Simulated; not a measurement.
**Ba2CuHgO4 (P4/mmm): from the listed cell to zero pressure**

Aim: the volume at which the pressure of Ba2CuHgO4 (P4/mmm) vanishes.

Program: an electronic-structure code. Level of theory: DFT PBE+U (U_eff = 4 eV on Cu 3d), scalar-relativistic, plane waves, PAW. These are calculated values, not measurements.

## (1) The structure to begin with

The structure is tetragonal, space group P4/mmm (No. 123). Conventional cell: a = 3.934 Å, b = 3.934 Å, c = 9.828 Å, α = 90.00°, β = 90.00°, γ = 90.00°. Around Ba (site symmetry 4mm) lie 8 O at 2.75 to 2.95 Å. Around Cu (site symmetry 4/mmm) lie 4 O at 1.97 Å. Around Hg (site symmetry 4/mmm) lie 2 O at 2.01 Å. O (site symmetry 4mm) is surrounded by 1 Hg at 2.01 Å. Around O (site symmetry mmm) lie 2 Cu at 1.97 Å and 4 Ba at 2.75 Å.

Structure file:

```
Ba Cu Hg O
1.0
     3.93371    0.00000    0.00000
     0.00000    3.93371    0.00000
     0.00000    0.00000    9.82760
Ba Cu Hg O
2 1 1 4
Direct
  0.50000 0.50000 0.69560
  0.50000 0.50000 0.30440
  0.00000 0.00000 0.50000
  0.00000 0.00000 0.00000
  0.00000 0.00000 0.79497
  0.00000 0.00000 0.20503
  0.00000 0.50000 0.50000
  0.50000 0.00000 0.50000
```

The moments start at Cu 1.00 μB.

## (2) First run, at the start cell

input.yaml reads:

```yaml
crystal:
  lattice:
    - [3.933714, 0.0, 0.0]
    - [0.0, 3.933714, 0.0]
    - [0.0, 0.0, 9.827602]
  atoms:
    - { symbol: Ba, position: [0.5, 0.5, 0.695597] }
    - { symbol: Ba, position: [0.5, 0.5, 0.304403] }
    - { symbol: Cu, position: [0.0, 0.0, 0.5], spin: 1.0 }
    - { symbol: Hg, position: [0.0, 0.0, 0.0] }
    - { symbol: O, position: [0.0, 0.0, 0.794971] }
    - { symbol: O, position: [0.0, 0.0, 0.205029] }
    - { symbol: O, position: [0.0, 0.5, 0.5] }
    - { symbol: O, position: [0.5, 0.0, 0.5] }
basis:
  ecutwfc: 420
  ecutrho_ratio: 4
kpoints:
  mp_grid: { grid: [4, 4, 2] }
hamiltonian:
  xc: pbe
  hubbard: { sites: [{ species: Cu, l: d, u_eff: 4.0 }] }
scf:
  occupations: { method: gaussian, width: 0.05 }
output:
  forces: true
  stress: true
  eigenvalues: true
  populations: true
  hubbard: { sites: [{ species: Cu, l: d }] }
magnetization:
  spin_polarized: true
```

On the command line:

```bash
dft run input.yaml --threads 8 --pin off --max-ram 22528MiB --backend cpu --events-out ev --progress --plain --runs-dir out
```

The log of the run, cut to the lines that bear on the results:

```text
Warning: RAYON_NUM_THREADS=8 ignored (pool sized by the plan → 8); use --threads N
Ba: projections on atomic orbitals take those of the free atom [Kr 4d10] 5s2 5p6 6s2, of charge +0.00 (hamiltonian.pseudopotentials.projection_atoms); the dataset's partial waves leave at most 9.7e-6 of an orbital's norm unspanned inside its sphere
Cu: projections on atomic orbitals take those of the free atom [Ne] 3s2 3p6 3d10 4s1, of charge +0.00 (hamiltonian.pseudopotentials.projection_atoms); the dataset's partial waves leave at most 2.0e-6 of an orbital's norm unspanned inside its sphere
[...]
     0     Ba      8.3023    -0.0005
     1     Ba      8.3023    -0.0005
     2     Cu     18.0997     0.0646
     3     Hg     18.9643    -0.0004
     4      O      7.1110    -0.0002
     5      O      7.1110    -0.0002
     6      O      7.0918     0.0317
     7      O      7.0918     0.0317
  spilling = 0.011155 (of n_electrons = 83.000000)
--- Occupation matrices: 1 shell (run DFT+U table (all-electron-ortho-atomic); ε = 2.70e-4) ---
  Cu2 d_3D: site group D4h (4/mmm)
  Cu2 d_3D up     Tr n = 4.7895  λ = 0.825 0.972 0.997 0.997 0.997  [x2-y2 1.00 B1g(1.00) | z2 1.00 A1g(1.00) | 3× xz 0.33 Eg(0.67)]
  Cu2 d_3D dn     Tr n = 4.7212  λ = 0.758 0.972 0.997 0.997 0.997  [x2-y2 1.00 B1g(1.00) | z2 1.00 A1g(1.00) | 3× xz 0.33 Eg(0.67)]
  Tr n, λ and their labels are of the run-group-symmetrised matrices; stabiliser: 16 of 32 elements of G0×{1,Θ} (closed), max defect 2.3e-15 at τ = 5.7e-5
```

Run time: 9.2 s. Hardware: 8 threads of AMD EPYC 7R43 (Zen 3), shared host; peak memory 0.9 GiB.

Read off: volume 19.009 Å³/atom, pressure -0.92 GPa, a metal on this mesh, moments in the atoms' spheres Cu 0.08 μB.

## (3) The same volume, run 2

Changes to input.yaml since step 2:

```diff
@@ -18,3 +18,3 @@
 kpoints:
-  mp_grid: { grid: [4, 4, 2] }
+  mp_grid: { grid: [6, 6, 2] }
 hamiltonian:
@@ -24,2 +24,3 @@
   occupations: { method: gaussian, width: 0.05 }
+  lower_state_search: "off"
 output:
@@ -32 +33,7 @@
   spin_polarized: true
+checkpoint:
+  read: start.run
+  write: ck
+  compress: false
+  write_wavefunctions: false
+  write_every: 100000
```

start.run is the folder with the converged state of an earlier run on this cell.

On the command line:

```bash
dft run input.yaml --threads 8 --pin off --max-ram 22528MiB --backend cpu --events-out ev --progress --plain --runs-dir out
```

The log of the run, cut to the lines that bear on the results:

```text
Warning: RAYON_NUM_THREADS=8 ignored (pool sized by the plan → 8); use --threads N
Ba: projections on atomic orbitals take those of the free atom [Kr 4d10] 5s2 5p6 6s2, of charge +0.00 (hamiltonian.pseudopotentials.projection_atoms); the dataset's partial waves leave at most 9.7e-6 of an orbital's norm unspanned inside its sphere
[...]
--- Occupation matrices: 1 shell (run DFT+U table (all-electron-ortho-atomic); ε = 8.64e-4) ---
  Cu2 d_3D: site group D4h (4/mmm)
  Cu2 d_3D up     Tr n = 4.7996  λ = 0.835 0.972 0.997 0.997 0.997  [x2-y2 1.00 B1g(1.00) | z2 1.00 A1g(1.00) | 3× xz 0.33 Eg(0.67)]
  Cu2 d_3D dn     Tr n = 4.7043  λ = 0.741 0.972 0.997 0.997 0.997  [x2-y2 1.00 B1g(1.00) | z2 1.00 A1g(1.00) | 3× xz 0.33 Eg(0.67)]
  Tr n, λ and their labels are of the run-group-symmetrised matrices; stabiliser: 16 of 32 elements of G0×{1,Θ} (closed), max defect 2.3e-15 at τ = 1.8e-4
```

Wall time 7.3 s (8 threads of AMD EPYC 7R43 (Zen 3), shared host); peak memory 0.99 GiB.

In short: volume 19.009 Å³/atom, pressure -0.93 GPa, a metal on this mesh, moments in the atoms' spheres Cu 0.10 μB.

## (4) The same volume, run 3

Changes to input.yaml since step 3:

```diff
@@ -8,3 +8,3 @@
     - { symbol: Ba, position: [0.5, 0.5, 0.304403] }
-    - { symbol: Cu, position: [0.0, 0.0, 0.5], spin: 1.0 }
+    - { symbol: Cu, position: [0.0, 0.0, 0.5], spin: 0.12 }
     - { symbol: Hg, position: [0.0, 0.0, 0.0] }
@@ -30,5 +30,8 @@
   populations: true
-  hubbard: { sites: [{ species: Cu, l: d }] }
 magnetization:
   spin_polarized: true
+relax:
+  f_tol: 0.04
+  max_steps: 40
+  cell: { stress_tol: 0.4, fix: [volume] }
 checkpoint:
```

It reads its starting density from start.run, saved by an earlier run on this cell.

On the command line:

```bash
dft run input.yaml --threads 8 --pin off --max-ram 22528MiB --backend cpu --events-out ev --progress --plain --runs-dir out
```

The log of the run:

```text
Warning: checkpoint.read: spin seed differs: saved 8428aa7ea6e9…, current 22a41ff98819…; the loaded state replaces the seed-built initial guess (but the starting_ns of a DFT+U solve that opens without the state's occupation matrices), so the run may converge into the producing seed's basin, or, where the symmetry group that follows from this deck's starting moments and starting_ns does not hold the saved magnetisation, lose that magnetisation at its first build. Where atoms have moved since the state was saved, this difference can also decide whether moments are moved with them. A self-consistent run of this deck without the state starts from its starting moments and, under a DFT+U term, its starting_ns
Warning: RAYON_NUM_THREADS=8 ignored (pool sized by the plan → 8); use --threads N
Ba: projections on atomic orbitals take those of the free atom [Kr 4d10] 5s2 5p6 6s2, of charge +0.00 (hamiltonian.pseudopotentials.projection_atoms); the dataset's partial waves leave at most 9.7e-6 of an orbital's norm unspanned inside its sphere
Cu: projections on atomic orbitals take those of the free atom [Ne] 3s2 3p6 3d10 4s1, of charge +0.00 (hamiltonian.pseudopotentials.projection_atoms); the dataset's partial waves leave at most 2.0e-6 of an orbital's norm unspanned inside its sphere
Hg: projections on atomic orbitals take those of the free atom [Kr 4d10 4f14] 5s2 5p6 5d10 6s2, of charge +0.00 (hamiltonian.pseudopotentials.projection_atoms); the dataset's partial waves leave at most 1.0e-4 of an orbital's norm unspanned inside its sphere
O: projections on atomic orbitals take those of the free atom [He] 2s2 2p4, of charge +0.00 (hamiltonian.pseudopotentials.projection_atoms); the dataset's partial waves leave at most 1.9e-8 of an orbital's norm unspanned inside its sphere
Engine: dft, x86_64-unknown-linux-gnu
Pseudopotentials: kind: paw
Pseudopotential: Ba, paw, valence charge 10, recommended cutoff 420 eV (normal), Ba.paw
Pseudopotential: Cu, paw, valence charge 19, recommended cutoff 420 eV (normal), Cu.paw
Pseudopotential: Hg, paw, valence charge 20, recommended cutoff 420 eV (normal), Hg.paw
Pseudopotential: O, paw, valence charge 6, recommended cutoff 420 eV (normal), O.paw
Functional definition: PBE
  parameter kappa = 0.804
  parameter beta = 0.06672455060314922
  exchange = pbe_x(kappa = kappa, mu = beta*pi^2/3)
  correlation = pbe_c(beta = beta)
Crystal: 8 atoms, lattice volume = 152.073 Å³
Basis set: ecut = 420 eV, 3001 PW (Γ), exchange–correlation on 54×54×144 points (8 copies of the dense FFT grid, shifted against one another)
Bands: 50, of which v1, the nominal top of the filled ones, is band 42 counted from 1 (41 counted from 0)
Symmetry: 16 space group operations
Space group: P4/mmm (ITA 123), of the structure as read, at distance tolerance 5.3e-5 Å
Magnetic group: BNS 123.339 (UNI 999), of the structure as read, at distance tolerance 5.3e-5 Å
k-points: 20 of 72
Non-local potential: Ba, projectors of the file, l = 0: 3, l = 1: 2, l = 2: 2, l = 3: 2
Non-local potential: Cu, projectors of the file, l = 0: 3, l = 1: 2, l = 2: 3, l = 3: 1
Non-local potential: Hg, projectors of the file, l = 0: 3, l = 1: 2, l = 2: 2, l = 3: 1
Non-local potential: O, projectors of the file, l = 0: 2, l = 1: 2, l = 2: 1
PAW form: soft (Blöchl's): semilocal exchange-correlation on the pseudo side does not see the compensation charge
PAW one-centre angular grid: Ba, 194 points (default); XC on 64 Gauss nodes
PAW one-centre angular grid: Cu, 590 points (default); XC on 64 Gauss nodes
PAW one-centre angular grid: Hg, 590 points (default); XC on 64 Gauss nodes
PAW one-centre angular grid: O, 110 points (default); XC on 64 Gauss nodes
Initial density: read from a saved state, or passed on in memory by an earlier SCF of this step, an earlier step, the calling program or the single point that the run made first
Stability of the state it starts from, as read at its close in the collinear treatment: not read negative (Ritz values of 1 − χ₀K, real part plus size of imaginary part, from 0.61 to 0.66, by its mixing steps under the symmetry group of the SCF that read it); its run was given moments
Starting moments: Σ|m| = 0.12 μB on 1 of 8 sites; this step starts from the density that it was given
Initial wavefunctions: pseudopotential atomic-orbital guess
Functional: x = pbe(κ = 0.804, μ = 0.2195149727645171), c = pbe(β = 0.06672455060314922)
iter 1 solved again at ethr=7.01e-8 eV; its pass at ethr=3.10e-3 eV (dr2=5.82e-5 eV) is discarded
SCF iter   1: F=—  HF=-34609.744201 eV  |F-HF|=—  |Δ(HF+E_count)|=         —  Δρ=5.81e-7 (↑5.56e-7 ↓5.81e-7)  dr2=1.36e-9  dr2_m=6.88e-11  M=0.167 μB ∫|m|=0.176 μB  β_m=0.30  ethr=7.01e-8  ⟨swp⟩=4.2  Hψ=15313  notcnv=0
eigensolver tolerance schedule: the retry pair's looser diagonalisation over-reported the residual by 42746.90 of it (diagonalisation noise at 29.23 of the residual, at the tolerance the schedule requests for it); recorded, not acted on — ethr = c·dr2/N_el stays at c = 1.0e-1
preconditioner: auto → Resta (q_TF=auto, 2.466 Å⁻¹)  ε∞=5.5  [insulator: Δε(μ)=0.069 eV  Ē_g=11.264 eV  σ=0.050 eV  W_gap=0.57  n_scr=38 (ndim 8)  ℏωp=23.9 eV  f_vac=0.088  D(μ)=2.12/eV (n_scr^D=4)  ε∞_Penn≈5.5]
spin=Collinear: Resta preconditioning applied to the charge; magnetization (m = ρ↑ − ρ↓) channel mixes plain (no charge-response kernel on spin).
SCF iter   2: F=-34609.744201 eV  HF=-34609.744201 eV  |F-HF|=8.73e-11  |Δ(HF+E_count)|=   3.35e-8  Δρ=5.32e-7 (↑3.02e-7 ↓5.32e-7)  dr2=6.88e-10  dr2_m=4.21e-11  M=0.167 μB ∫|m|=0.176 μB  ethr=1.64e-12  ⟨swp⟩=10.6  Hψ=9231  notcnv=0
SCF 1 converged in 2 iterations: F = -34609.744201 eV  dr2 = 6.88e-10
relax step   1: F+E_penalty+E_count = -34609.74420123 eV  Δ(F+E_penalty+E_count) = +0.000e0 eV  max|allowed force component| = 3.787e-1 eV/Å  Δτ_max = 0.0000 Å  P = -0.930 GPa  Ω = 152.073 Å³  fix = [volume]  reactions: volume -0.930 GPa  (2 SCF iters, dr2 threshold 1.00e-7 eV, accepted)
[... 24 lines left out ...]
relax step   2: F+E_penalty+E_count = -34609.48343951 eV  Δ(F+E_penalty+E_count) = +2.608e-1 eV  max|allowed force component| = 1.957e0 eV/Å  Δτ_max = 0.1624 Å  P = +2.067 GPa  Ω = 152.073 Å³  energy of the carried Pulay correction = +2.179e-16 eV  fix = [volume]  (16 SCF iters, dr2 threshold 8.00e-7 eV, rejected (line search))
[... 19 lines left out ...]
relax step   3: F+E_penalty+E_count = -34609.75675520 eV  Δ(F+E_penalty+E_count) = -1.255e-2 eV  max|allowed force component| = 1.486e-1 eV/Å  Δτ_max = 0.0162 Å  P = -0.560 GPa  Ω = 152.073 Å³  energy of the carried Pulay correction = +1.090e-16 eV  fix = [volume]  reactions: volume -0.560 GPa  (12 SCF iters, accepted)
[... 11 lines left out ...]
relax step   4: F+E_penalty+E_count = -34609.75794372 eV  Δ(F+E_penalty+E_count) = -1.189e-3 eV  max|allowed force component| = 2.195e-2 eV/Å  Δτ_max = 0.0134 Å  P = -0.348 GPa  Ω = 152.073 Å³  fix = [volume]  reactions: volume -0.348 GPa  (6 SCF iters, dr2 threshold 8.00e-7 eV, accepted)
[... 10 lines left out ...]
relax step   5: F+E_penalty+E_count = -34609.75822408 eV  Δ(F+E_penalty+E_count) = -2.804e-4 eV  max|allowed force component| = 2.180e-2 eV/Å  Δτ_max = 0.0000 Å  P = -0.347 GPa  Ω = 152.073 Å³  fix = [volume]  reactions: volume -0.347 GPa  stress off target by 9.09e-2 GPa on what of the cell is left free  SCF on the basis re-selected at this cell (its energy is not comparable with the rows above)  (5 SCF iters)
basis re-selected at this cell: Δ(F+E_penalty+E_count) = -2.804e-4 eV, ΔP = +0.001 GPa vs the last step (what re-selecting the basis moved, of the pressure what is left beyond the Pulay correction that the steps carried, after the strain that the cell walked since its last selection, with what the two solves' SCF thresholds leave and, on support functions, any second-order correction that the steps lacked; it is no measure of the basis error at this ecutwfc). This SCF's stress stands 9.09e-2 GPa from its target on what of the cell is left free (relax.cell.stress_tol is 4.00e-1 GPa) and its largest allowed force component is 2.18e-2 eV/Å (relax.f_tol is 4.00e-2 eV/Å): within both
SCF converged after 5 iterations
Magnetization: 0.1667 μB (41.5833 up, 41.4167 down)
Absolute magnetization: 0.1739 μB (∫|ρ↑−ρ↓|, with the PAW one-centre terms)
Spin contamination: 0.0016 ħ² per cell (⟨S²⟩ above its minimum at these occupations)
Per-site moments (μB) at R_I (Å): [(-0.00039988987360670185, 1.1283299348334213), (-0.0003998898736067881, 1.1283299348334213), (0.10526519324591936, 0.8129686523182456), (-4.5351299875095506e-5, 0.8220591647689447), (-5.834736320487264e-5, 0.8220591647689448), (-5.834736320479939e-5, 0.8220591647689447), (0.02804472278964044, 0.8129686523182456), (0.02804472278964059, 0.8129686523182456)]
Free energy (F): -34609.758224 eV
Harris-Foulkes:  -34609.758224 eV  (|F-HF|=7.16e-8)
Internal energy: -34609.755576 eV  (E = F + TS)
E sigma→0 (E₀):  -34609.756900 eV
Entropy (-TS):   -0.002648 eV (-0.331 meV/atom)
Fermi energy:    8.961447 eV
--- Per-component energies (eV) ---
  E_band       = -1052.613950
  E_kinetic    = 1936.115303
  E_local      = -12494.168557  (includes V_loc(G=0)·N_el)
  E_nonlocal   = 772.235599
  E_hartree    = 5442.764498
  E_xc         = -942.386731
  E_vxc        = -1026.969988  (∫ρ·V_xc dr)
  E_hubbard    = 0.794774  (on-site DFT+U / exact-exchange correction)
  E_vhub       = -17.424269  (the Hubbard potential's part of the band-sum identity)
  E_paw        = -22690.739767  (= ΣΔE_a)
  E_vpaw       = -1107.943377  (= ΣTr[D̂ρ^β])
  E_aug_tail   = 0.010980  (compensation charges beyond the density's cutoff)
  E_ewald      = -6634.381675
  E_smearing   = -0.002648  (= −TS)
  E_closure    = -0.000000  (closes the sum)
  Σ components = -34609.758224   (vs F -34609.758224, Δ=0.00e0)
--- Forces (eV/Å), atoms counted from 1 ---
  atom   1  Ba     0.00000000     0.00000000     0.02179563
  atom   2  Ba     0.00000000     0.00000000    -0.02179563
  atom   3  Cu     0.00000000    -0.00000000     0.00000000
  atom   4  Hg     0.00000000     0.00000000     0.00000000
  atom   5  O      0.00000000     0.00000000    -0.01959066
  atom   6  O      0.00000000     0.00000000     0.01959066
  atom   7  O      0.00000000     0.00000000     0.00000000
  atom   8  O     -0.00000000     0.00000000     0.00000000
  max |Σ_I F_I| component: 9.47e-30 eV/Å
--- Stress (GPa, compression-positive) ---
       -0.301062       0.000000       0.000000
        0.000000      -0.301062       0.000000
        0.000000       0.000000      -0.437420
  P = ⅓ Tr σ = -0.3465 GPa (-3.465 kbar)
--- Band table (eV; the first three rows and the last of 40) ---
  k-point 0 ↑: bands = ["-106.3035", "-102.6842", "-60.2123", "-60.2123", "-59.7842", "-54.8459", "-54.6915", "-54.6915", "-17.3036", "-17.2203", "-8.8732", "-8.6055", "-8.0640", "-7.7142", "-2.3845", "-2.2840", "-2.2840", "-2.1534", "-2.1534", "-2.1358", "1.2347", "1.6934", "1.6934", "1.7759", "2.0893", "3.5574", "5.0754", "5.0754", "5.1034", "5.3013", "5.3082", "5.3082", "5.6708", "6.4580", "6.6239", "6.7085", "6.7602", "6.7602", "7.6046", "7.6046", "7.7698", "7.7698", "10.2746", "12.3798", "12.6107", "13.2861", "13.3518", "14.3270", "14.4073", "15.1616"]
[... 3 lines left out ...]
Occupation matrices written to <dir>
--- Relaxed structure (4 steps of the walk, 3 accepted, 1 SCFs on fresh bases) ---
  F+E_penalty+E_count = -34609.75822408 eV   max|allowed force component| = 2.180e-2 eV/Å   (the final SCF, on the basis selected at the relaxed cell)
  cell:  # Å, volume = 152.0734 Å³
    - [3.9416661930581602, -7.096794512670879e-35, 0.0]
    - [-7.096794512670879e-35, 3.9416661930581602, 0.0]
    - [0.0, 0.0, 9.787988216922523]
  atoms:
    - { symbol: Ba, position: [0.5, 0.5, 0.6937907149903408] }
    - { symbol: Ba, position: [0.5, 0.5, 0.3062092850096591] }
    - { symbol: Cu, position: [-8.84523704172182e-36, 2.474275767076239e-36, 0.5] }
    - { symbol: Hg, position: [2.0224514965666648e-35, -2.032013914990148e-37, 6.619328942007446e-20] }
    - { symbol: O, position: [-3.490282724571313e-36, -1.7331883392563025e-36, 0.7963962912189984] }
    - { symbol: O, position: [-4.255276198449957e-36, -2.032013914990148e-37, 0.20360370878100165] }
    - { symbol: O, position: [7.989400592820088e-35, 0.5, 0.5] }
    - { symbol: O, position: [0.5, 1.7929534544030956e-37, 0.5] }
--- Löwdin populations: 8 sites ---
  site symbol       q [e]    m [muB]
     0     Ba      8.2999    -0.0003
     1     Ba      8.2999    -0.0003
     2     Cu     18.0885     0.0958
     3     Hg     18.9469    -0.0001
     4      O      7.1169    -0.0000
     5      O      7.1169    -0.0000
     6      O      7.1004     0.0359
     7      O      7.1004     0.0359
  spilling = 0.011208 (of n_electrons = 83.000000)
```

Wall time 34 s (8 threads of AMD EPYC 7R43 (Zen 3), shared host); peak memory 1 GiB.

Step by step:

| step | energy from step 1 (meV/atom) | largest force component (eV/Å) | pressure (GPa) | volume (Å³/atom) |
| --- | --- | --- | --- | --- |
| 1 | 0.0 | 0.379 | -0.93 | 19.009 |
| 2 | 32.6 | 1.957 | 2.07 | 19.009 |
| 3 | -1.6 | 0.149 | -0.56 | 19.009 |
| 4 | -1.7 | 0.022 | -0.35 | 19.009 |
| 5 | -1.8 | 0.022 | -0.35 | 19.009 |

Step 1 is the start. Step 2 was tried and not accepted. Step 5 repeats the geometry before it on a plane-wave basis chosen anew for the final cell, which leaves the energy as it was.

Result: volume 19.009 Å³/atom, pressure -0.35 GPa, a metal on this mesh, moments in the atoms' spheres Cu 0.11 μB.

[end of part 1 of 3]
